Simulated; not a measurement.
# SiGeHF (singlet): PBE0, B3LYP over a scan of the distance Ge2–Si3, cc-pVDZ

Aim: run SiGeHF (singlet) with these functionals over a scan of the distance Ge2–Si3, and hold them against the top wave-function level at the same points.

Program: an electronic-structure code, Gaussian basis. Level of theory: cc-pVDZ, all electrons in the functionals. These are calculated values, not measurements.

To be run: PBE0, B3LYP, at 1.848 Å; 2.082 Å; 2.275 Å; 2.516 Å; 2.720 Å; 3.157 Å; 3.608 Å; 4.221 Å; 5.077 Å; 6.237 Å; 7.868 Å.

50 further runs of the same task are left out: 2 for a mislabelled method, 1 for a known fault of the program, 44 that didn't finish, 3 set aside as unsound or not needed.

### Step 1. The system

The geometry derives from a PBE0/def2-TZVP stationary point (not a proven minimum). One bond is set to the value named and the two fragments are kept rigid. No spin-orbit coupling is included. The filled d shell of Ge may be among the frozen orbitals whatever the setting's name suggests; the logs give the count.

4 atoms, charge 0, spin multiplicity 1.

Atoms are counted from 1 here; the program's logs count them from 0.

Bond lengths: F1–Si3 1.604 Å, Ge2–Si3 2.275 Å, Si3–H4 1.490 Å. Angles: F1–Si3–Ge2 127.1°, F1–Si3–H4 107.5°, Ge2–Si3–H4 125.4°.

No dispersion term is added. B3LYP takes the VWN-RPA correlation.

The geometry shown and the zero of energy belong to the point 2.275 Å. The yardstick, UCCSD(T), and other wave-function levels (R restricted, U unrestricted, valence and pair active spaces) come from earlier runs.

### Step 2. PBE0, 1.848 Å

Input file in.yaml:

```yaml
crystal:
  periodic: [false, false, false]
  atoms:
    - {symbol: F, position_ang: [0.000000, -0.628258, -2.115931]}
    - {symbol: Ge, position_ang: [0.000000, -0.015200, 0.915706]}
    - {symbol: Si, position_ang: [0.000000, 0.400468, -0.884940]}
    - {symbol: H, position_ang: [0.000000, 1.778571, -1.452071]}
basis:
  gaussian: {orbitals: cc-pVDZ}
magnetization: {spin_polarized: true, initial_magnetization: 0}
hamiltonian: {xc: {name: PBE0}}
output: {forces: true, orbitals: {seedname: orbitals}}
```

Launch:

```console
> dft run in.yaml --threads 1 --pin off --events-out ev --progress --plain --max-ram 2393MiB
```

The log of the run, cut to the lines that bear on the results:

```text
Functional definition: PBE0
  name "PBE0"
  cite "Adamo & Barone, J. Chem. Phys. 110, 6158 (1999) doi:10.1063/1.478522"
  cite "Perdew, Burke & Ernzerhof, Phys. Rev. Lett. 77, 3865 (1996) doi:10.1103/PhysRevLett.77.3865"
  parent pbe
[...]
685 factors; integrals over basis functions are off by at most 1.1e-3 eV
[...]
mean field -67111.90438420 eV, -2466.3169960367 hartree, gradient 4.1e-6 eV, S^2 0.412501; 7 other end points of the search recorded, 0 dependent functions left out
[...]
reference -67111.90440582 eV, -2466.3169968311 hartree; 28, 28 occupied and 36, 36 virtual orbitals, 685 factors
Total energy: -67111.90440582 eV, -2466.3169968311 hartree
Atom 0 at     0.000000    -0.628258    -2.115931 Å, force    -0.000001    -1.109380    -1.605856 eV/Å
Atom 1 at     0.000000    -0.015200     0.915706 Å, force    -0.000001    -3.006251    14.008679 eV/Å
Atom 2 at     0.000000     0.400468    -0.884940 Å, force     0.000002     3.819856   -12.370657 eV/Å
Atom 3 at     0.000000     1.778571    -1.452071 Å, force    -0.000001     0.295776    -0.032166 eV/Å
Dipole moment:     0.000000     0.166909    -0.058361 e Å
```

It took 15 s on 1 thread of Arm Neoverse V1, shared host.

From the report: ⟨S²⟩ of the determinant 0.413 (pure singlet: 0.00).

### Step 3. PBE0, 2.082 Å

Input file in.yaml:

```yaml
crystal:
  periodic: [false, false, false]
  atoms:
    - {symbol: F, position_ang: [0.000000, -0.596590, -2.253112]}
    - {symbol: Ge, position_ang: [0.000000, -0.036166, 1.006528]}
    - {symbol: Si, position_ang: [0.000000, 0.432136, -1.022121]}
    - {symbol: H, position_ang: [0.000000, 1.810239, -1.589252]}
basis:
  gaussian: {orbitals: cc-pVDZ}
magnetization: {spin_polarized: true, initial_magnetization: 0}
hamiltonian: {xc: {name: PBE0}}
output: {orbitals: {seedname: orbitals}}
```

Same command.

The log of the run, cut to the lines that bear on the results:

```text
Functional definition: PBE0
  name "PBE0"
  cite "Adamo & Barone, J. Chem. Phys. 110, 6158 (1999) doi:10.1063/1.478522"
  cite "Perdew, Burke & Ernzerhof, Phys. Rev. Lett. 77, 3865 (1996) doi:10.1103/PhysRevLett.77.3865"
  parent pbe
[...]
685 factors; integrals over basis functions are off by at most 1.1e-3 eV
[...]
mean field -67113.91336224 eV, -2466.3908246180 hartree, gradient 1.9e-5 eV, S^2 0.538808; 9 other end points of the search recorded, 0 dependent functions left out
reference -67113.91338432 eV, -2466.3908254294 hartree; 28, 28 occupied and 36, 36 virtual orbitals, 685 factors
Total energy: -67113.91338432 eV, -2466.3908254294 hartree
```

Wall time 14 s (1 thread of Arm Neoverse V1, shared host).

From the report: ⟨S²⟩ of the determinant 0.539 (pure singlet: 0.00). The determinant is far from a pure spin state, so its energy mixes those of several spin states (harmless only where they are near-degenerate, as at dissociation).

### Step 4. PBE0, 2.275 Å

Input file in.yaml:

```yaml
crystal:
  periodic: [false, false, false]
  atoms:
    - {symbol: F, position_ang: [0.000000, -0.570508, -2.366098]}
    - {symbol: Ge, position_ang: [0.000000, -0.053434, 1.081331]}
    - {symbol: Si, position_ang: [0.000000, 0.458218, -1.135107]}
    - {symbol: H, position_ang: [0.000000, 1.836321, -1.702238]}
basis:
  gaussian: {orbitals: cc-pVDZ}
magnetization: {spin_polarized: true, initial_magnetization: 0}
hamiltonian: {xc: {name: PBE0}}
output: {orbitals: {seedname: orbitals}}
```

The command is unchanged.

The log of the run, cut to the lines that bear on the results:

```text
Functional definition: PBE0
  name "PBE0"
  cite "Adamo & Barone, J. Chem. Phys. 110, 6158 (1999) doi:10.1063/1.478522"
  cite "Perdew, Burke & Ernzerhof, Phys. Rev. Lett. 77, 3865 (1996) doi:10.1103/PhysRevLett.77.3865"
  parent pbe
[...]
685 factors; integrals over basis functions are off by at most 1.1e-3 eV
[...]
mean field -67114.30055662 eV, -2466.4050537489 hartree, gradient 2.6e-6 eV, S^2 0.634976; 8 other end points of the search recorded, 0 dependent functions left out
reference -67114.30057915 eV, -2466.4050545770 hartree; 28, 28 occupied and 36, 36 virtual orbitals, 685 factors
Total energy: -67114.30057915 eV, -2466.4050545770 hartree
```

Run time: 13 s. Hardware: 1 thread of Arm Neoverse V1, shared host.

From the report: ⟨S²⟩ of the determinant 0.635 (pure singlet: 0.00). The determinant is far from a pure spin state, so its energy mixes those of several spin states (harmless only where they are near-degenerate, as at dissociation).

### Step 5. PBE0, 2.516 Å

Input file in.yaml:

```yaml
crystal:
  periodic: [false, false, false]
  atoms:
    - {symbol: F, position_ang: [0.000000, -0.537856, -2.507543]}
    - {symbol: Ge, position_ang: [0.000000, -0.075051, 1.174976]}
    - {symbol: Si, position_ang: [0.000000, 0.490870, -1.276552]}
    - {symbol: H, position_ang: [0.000000, 1.868973, -1.843683]}
basis:
  gaussian: {orbitals: cc-pVDZ}
magnetization: {spin_polarized: true, initial_magnetization: 0}
hamiltonian: {xc: {name: PBE0}}
output: {forces: true, orbitals: {seedname: orbitals}}
```

Launched as before.

The log of the run:

```text
Functional definition: PBE0
  name "PBE0"
  cite "Adamo & Barone, J. Chem. Phys. 110, 6158 (1999) doi:10.1063/1.478522"
  cite "Perdew, Burke & Ernzerhof, Phys. Rev. Lett. 77, 3865 (1996) doi:10.1103/PhysRevLett.77.3865"
  parent pbe
  parameter a = 0.25
  parameter kappa = 0.804
  parameter beta = 0.06672455060314922
  exchange = (1 - a)*pbe_x(kappa = kappa, mu = beta*pi^2/3) + a*exact_x
  correlation = pbe_c(beta = beta)
685 factors; integrals over basis functions are off by at most 1.2e-3 eV
mean field evaluation 1: about -67112.1024 eV, gradient 2.1e1 eV
mean field evaluation 2: about -67106.7410 eV, gradient 4.0e1 eV
mean field evaluation 4: about -67113.8184 eV, gradient 1.7e0 eV
mean field evaluation 8: about -67113.8977 eV, gradient 1.0e-1 eV
mean field evaluation 16: about -67113.8978 eV, gradient 3.2e-5 eV
mean field evaluation 32: about -67114.0847 eV, gradient 8.1e-6 eV
mean field evaluation 64: about -67113.8978 eV, gradient 1.7e-3 eV
mean field evaluation 96: about -67114.0513 eV, gradient 3.5e-6 eV
mean field evaluation 128: about -67113.8794 eV, gradient 2.0e0 eV
mean field -67114.08467908 eV, -2466.3971203956 hartree, gradient 5.4e-8 eV, S^2 0.749577; 8 other end points of the search recorded, 0 dependent functions left out
the calculation of the forces begins
reference -67114.08470239 eV, -2466.3971212522 hartree; 28, 28 occupied and 36, 36 virtual orbitals, 685 factors
Total energy: -67114.08470239 eV, -2466.3971212522 hartree
Atom 0 at     0.000000    -0.537856    -2.507543 Å, force    -0.000000    -0.948698    -1.350508 eV/Å
Atom 1 at     0.000000    -0.075051     1.174976 Å, force    -0.000000     0.352058    -1.688159 eV/Å
Atom 2 at     0.000000     0.490870    -1.276552 Å, force     0.000000     0.372289     3.358662 eV/Å
Atom 3 at     0.000000     1.868973    -1.843683 Å, force     0.000000     0.224351    -0.319994 eV/Å
Dipole moment:    -0.000000     0.185157     0.061650 e Å
```

Run time: 25 s. Hardware: 1 thread of Arm Neoverse V1, shared host.

From the report: ⟨S²⟩ of the determinant 0.750 (pure singlet: 0.00). The determinant is far from a pure spin state, so its energy mixes those of several spin states (harmless only where they are near-degenerate, as at dissociation).

From 2.275 Å: +0.216 eV.

### Step 6. PBE0, 2.720 Å

Input file in.yaml:

```yaml
crystal:
  periodic: [false, false, false]
  atoms:
    - {symbol: F, position_ang: [0.000000, -0.510249, -2.627137]}
    - {symbol: Ge, position_ang: [0.000000, -0.093329, 1.254154]}
    - {symbol: Si, position_ang: [0.000000, 0.518477, -1.396146]}
    - {symbol: H, position_ang: [0.000000, 1.896580, -1.963277]}
basis:
  gaussian: {orbitals: cc-pVDZ}
magnetization: {spin_polarized: true, initial_magnetization: 0}
hamiltonian: {xc: {name: PBE0}}
output: {forces: true, orbitals: {seedname: orbitals}}
```

Launched as before.

The log of the run:

```text
Functional definition: PBE0
  name "PBE0"
  cite "Adamo & Barone, J. Chem. Phys. 110, 6158 (1999) doi:10.1063/1.478522"
  cite "Perdew, Burke & Ernzerhof, Phys. Rev. Lett. 77, 3865 (1996) doi:10.1103/PhysRevLett.77.3865"
  parent pbe
  parameter a = 0.25
  parameter kappa = 0.804
  parameter beta = 0.06672455060314922
  exchange = (1 - a)*pbe_x(kappa = kappa, mu = beta*pi^2/3) + a*exact_x
  correlation = pbe_c(beta = beta)
685 factors; integrals over basis functions are off by at most 1.2e-3 eV
mean field evaluation 1: about -67111.2344 eV, gradient 2.1e1 eV
mean field evaluation 2: about -67103.2781 eV, gradient 4.5e1 eV
mean field evaluation 4: about -67113.3028 eV, gradient 2.3e0 eV
mean field evaluation 8: about -67113.4062 eV, gradient 1.5e-1 eV
mean field evaluation 16: about -67113.4064 eV, gradient 5.9e-5 eV
mean field evaluation 32: about -67113.6764 eV, gradient 1.2e-1 eV
mean field evaluation 64: about -67113.6753 eV, gradient 5.8e-1 eV
mean field evaluation 96: about -67113.5528 eV, gradient 9.7e-1 eV
mean field -67113.69899454 eV, -2466.3829467505 hartree, gradient 1.1e-8 eV, S^2 1.011201; 5 other end points of the search recorded, 0 dependent functions left out
the calculation of the forces begins
reference -67113.69901903 eV, -2466.3829476501 hartree; 28, 28 occupied and 36, 36 virtual orbitals, 685 factors
Total energy: -67113.69901903 eV, -2466.3829476501 hartree
Atom 0 at     0.000000    -0.510249    -2.627137 Å, force     0.000000    -0.936027    -1.376701 eV/Å
Atom 1 at     0.000000    -0.093329     1.254154 Å, force     0.000000     0.399218    -1.942897 eV/Å
Atom 2 at     0.000000     0.518477    -1.396146 Å, force    -0.000000     0.278387     3.712309 eV/Å
Atom 3 at     0.000000     1.896580    -1.963277 Å, force     0.000000     0.258422    -0.392711 eV/Å
Dipole moment:     0.000000     0.181515     0.099671 e Å
```

It took 24 s on 1 thread of Arm Neoverse V1, shared host.

From the report: ⟨S²⟩ of the determinant 1.011 (pure singlet: 0.00). The determinant is far from a pure spin state, so its energy mixes those of several spin states (harmless only where they are near-degenerate, as at dissociation).

From 2.275 Å: +0.602 eV.

The fields below are evaluated on a grid from the run's orbitals.

Frontier orbitals at PBE0/cc-pVDZ (alpha spin), with the share of their density that lies nearest to each atom:

| orbital | energy (eV) | lies on |
| --- | --- | --- |
| HOMO-1 | -7.52 | Si3 39 %; Ge2 36 %; H4 19 % |
| HOMO | -5.54 | Ge2 48 %; Si3 40 %; H4 6 % |
| LUMO | -2.55 | Ge2 52 %; Si3 32 %; H4 9 % |

ELF in a plane through or near 4 of the atoms.

Ten even steps from '0' (0.00) to '9' (1.00):
```
0000000000000000000000000000
0000000000000000000000000000
0000000000000000000000000000
0000000000100000000122100000
0000000013443000012355531000
0000000157886200114688764100
0000000378377312235778886210
0000000378587226644334687310
0000000257763028852132477410
0000000012314735851567267410
0000000001314745851366267410
0000000158983116753222577310
0000001499999634445555787310
0000002699999731125788875200
0000001599999610013577753100
0000000179998300001344421000
0000000013653000000011000000
0000000000110000000000000000
0000000000000000000000000000
0000000000000000000000000000
```
The map spans 10.2 Å across and 7.7 Å up, centred on the molecule. Atoms in the plane (x, y in Å): F1 (-1.2, 1.2), Ge2 (2.5, 0.1), Si3 (-0.2, 0.0), H4 (-1.0, -1.3).

On the surface of density 0.002 e/bohr³ the electrostatic potential runs from -0.81 V near F1 to 1.41 V near Si3.

The spin density lies nearest to Ge2 65 % (beta excess); Si3 28 %.

### Step 7. PBE0, 3.157 Å

Input file in.yaml:

```yaml
crystal:
  periodic: [false, false, false]
  atoms:
    - {symbol: F, position_ang: [0.000000, -0.451109, -2.883327]}
    - {symbol: Ge, position_ang: [0.000000, -0.132483, 1.423766]}
    - {symbol: Si, position_ang: [0.000000, 0.577617, -1.652336]}
    - {symbol: H, position_ang: [0.000000, 1.955720, -2.219467]}
basis:
  gaussian: {orbitals: cc-pVDZ}
magnetization: {spin_polarized: true, initial_magnetization: 0}
hamiltonian: {xc: {name: PBE0}}
output: {forces: true, orbitals: {seedname: orbitals}}
```

Launched as before.

The log of the run:

```text
Functional definition: PBE0
  name "PBE0"
  cite "Adamo & Barone, J. Chem. Phys. 110, 6158 (1999) doi:10.1063/1.478522"
  cite "Perdew, Burke & Ernzerhof, Phys. Rev. Lett. 77, 3865 (1996) doi:10.1103/PhysRevLett.77.3865"
  parent pbe
  parameter a = 0.25
  parameter kappa = 0.804
  parameter beta = 0.06672455060314922
  exchange = (1 - a)*pbe_x(kappa = kappa, mu = beta*pi^2/3) + a*exact_x
  correlation = pbe_c(beta = beta)
685 factors; integrals over basis functions are off by at most 1.2e-3 eV
mean field evaluation 1: about -67108.9155 eV, gradient 2.4e1 eV
mean field evaluation 2: about -67021.5479 eV, gradient 1.1e2 eV
mean field evaluation 4: about -67110.2247 eV, gradient 1.3e1 eV
mean field evaluation 8: about -67112.2900 eV, gradient 4.6e-1 eV
mean field evaluation 16: about -67112.2926 eV, gradient 4.2e-4 eV
mean field evaluation 32: about -67112.3147 eV, gradient 2.3e-1 eV
mean field evaluation 64: about -67112.3976 eV, gradient 1.1e-1 eV
mean field evaluation 96: about -67112.3866 eV, gradient 8.2e-1 eV
mean field evaluation 128: about -67112.8267 eV, gradient 6.4e-3 eV
mean field -67112.82669229 eV, -2466.3508902339 hartree, gradient 1.5e-6 eV, S^2 1.009676; 10 other end points of the search recorded, 0 dependent functions left out
the calculation of the forces begins
reference -67112.82671750 eV, -2466.3508911605 hartree; 28, 28 occupied and 36, 36 virtual orbitals, 685 factors
Total energy: -67112.82671750 eV, -2466.3508911605 hartree
Atom 0 at     0.000000    -0.451109    -2.883327 Å, force     0.000000    -0.820629    -1.456932 eV/Å
Atom 1 at     0.000000    -0.132483     1.423766 Å, force     0.000000     0.367019    -1.726742 eV/Å
Atom 2 at     0.000000     0.577617    -1.652336 Å, force    -0.000000     0.043183     3.777630 eV/Å
Atom 3 at     0.000000     1.955720    -2.219467 Å, force    -0.000000     0.410426    -0.593956 eV/Å
Dipole moment:     0.000000     0.187916     0.084868 e Å
```

Run time: 24 s. Hardware: 1 thread of Arm Neoverse V1, shared host.

From the report: ⟨S²⟩ of the determinant 1.010 (pure singlet: 0.00). The determinant is far from a pure spin state, so its energy mixes those of several spin states (harmless only where they are near-degenerate, as at dissociation).

From 2.275 Å: +1.474 eV.

### Step 8. PBE0, 3.608 Å

Input file in.yaml:

```yaml
crystal:
  periodic: [false, false, false]
  atoms:
    - {symbol: F, position_ang: [0.000000, -0.390074, -3.147724]}
    - {symbol: Ge, position_ang: [0.000000, -0.172892, 1.598812]}
    - {symbol: Si, position_ang: [0.000000, 0.638652, -1.916733]}
    - {symbol: H, position_ang: [0.000000, 2.016755, -2.483864]}
basis:
  gaussian: {orbitals: cc-pVDZ}
magnetization: {spin_polarized: true, initial_magnetization: 0}
hamiltonian: {xc: {name: PBE0}}
output: {orbitals: {seedname: orbitals}}
```

The command is unchanged.

The log of the run, cut to the lines that bear on the results:

```text
Functional definition: PBE0
  name "PBE0"
  cite "Adamo & Barone, J. Chem. Phys. 110, 6158 (1999) doi:10.1063/1.478522"
  cite "Perdew, Burke & Ernzerhof, Phys. Rev. Lett. 77, 3865 (1996) doi:10.1103/PhysRevLett.77.3865"
  parent pbe
[...]
686 factors; integrals over basis functions are off by at most 1.1e-3 eV
[...]
mean field -67112.24178457 eV, -2466.3293952717 hartree, gradient 3.5e-6 eV, S^2 1.007410; 10 other end points of the search recorded, 0 dependent functions left out
reference -67112.24180980 eV, -2466.3293961989 hartree; 28, 28 occupied and 36, 36 virtual orbitals, 686 factors
Total energy: -67112.24180980 eV, -2466.3293961989 hartree
```

It took 27 s on 1 thread of Arm Neoverse V1, shared host.

From the report: ⟨S²⟩ of the determinant 1.007 (pure singlet: 0.00). The determinant is far from a pure spin state, so its energy mixes those of several spin states (harmless only where they are near-degenerate, as at dissociation).

From 2.275 Å: +2.059 eV.

### Step 9. PBE0, 4.221 Å

Input file in.yaml:

```yaml
crystal:
  periodic: [false, false, false]
  atoms:
    - {symbol: F, position_ang: [0.000000, -0.307116, -3.507093]}
    - {symbol: Ge, position_ang: [0.000000, -0.227815, 1.836735]}
    - {symbol: Si, position_ang: [0.000000, 0.721610, -2.276102]}
    - {symbol: H, position_ang: [0.000000, 2.099713, -2.843233]}
basis:
  gaussian: {orbitals: cc-pVDZ}
magnetization: {spin_polarized: true, initial_magnetization: 0}
hamiltonian: {xc: {name: PBE0}}
output: {forces: true, orbitals: {seedname: orbitals}}
```

Same command.

The log of the run:

```text
Functional definition: PBE0
  name "PBE0"
  cite "Adamo & Barone, J. Chem. Phys. 110, 6158 (1999) doi:10.1063/1.478522"
  cite "Perdew, Burke & Ernzerhof, Phys. Rev. Lett. 77, 3865 (1996) doi:10.1103/PhysRevLett.77.3865"
  parent pbe
  parameter a = 0.25
  parameter kappa = 0.804
  parameter beta = 0.06672455060314922
  exchange = (1 - a)*pbe_x(kappa = kappa, mu = beta*pi^2/3) + a*exact_x
  correlation = pbe_c(beta = beta)
686 factors; integrals over basis functions are off by at most 1.1e-3 eV
mean field evaluation 1: about -67102.8818 eV, gradient 2.9e1 eV
mean field evaluation 2: about -66952.8182 eV, gradient 1.2e2 eV
mean field evaluation 4: about -67093.7994 eV, gradient 2.6e1 eV
mean field evaluation 8: about -67110.9599 eV, gradient 3.5e-1 eV
mean field evaluation 16: about -67111.0020 eV, gradient 7.0e-4 eV
mean field evaluation 32: about -67111.9280 eV, gradient 1.4e-3 eV
mean field evaluation 64: about -67110.8116 eV, gradient 2.1e0 eV
mean field evaluation 96: about -67111.9274 eV, gradient 9.7e-2 eV
mean field evaluation 128: about -67111.9277 eV, gradient 1.3e-1 eV
mean field evaluation 160: about -67111.0924 eV, gradient 9.5e-1 eV
mean field -67111.92798563 eV, -2466.3178633734 hartree, gradient 1.1e-10 eV, S^2 1.007944; 15 other end points of the search recorded, 0 dependent functions left out
the calculation of the forces begins
reference -67111.92801173 eV, -2466.3178643324 hartree; 28, 28 occupied and 36, 36 virtual orbitals, 686 factors
Total energy: -67111.92801173 eV, -2466.3178643324 hartree
Atom 0 at     0.000000    -0.307116    -3.507093 Å, force    -0.000000    -0.613347    -1.680850 eV/Å
Atom 1 at     0.000000    -0.227815     1.836735 Å, force     0.000000     0.057223    -0.272800 eV/Å
Atom 2 at     0.000000     0.721610    -2.276102 Å, force     0.000000    -0.108819     2.951307 eV/Å
Atom 3 at     0.000000     2.099713    -2.843233 Å, force     0.000000     0.664943    -0.997657 eV/Å
Dipole moment:     0.000000     0.230654    -0.111165 e Å
```

Run time: 59 s. Hardware: 1 thread of Arm Neoverse V1, shared host.

From the report: ⟨S²⟩ of the determinant 1.008 (pure singlet: 0.00). The determinant is far from a pure spin state, so its energy mixes those of several spin states (harmless only where they are near-degenerate, as at dissociation).

From 2.275 Å: +2.373 eV.

(Part 1 of 3 ends here.)
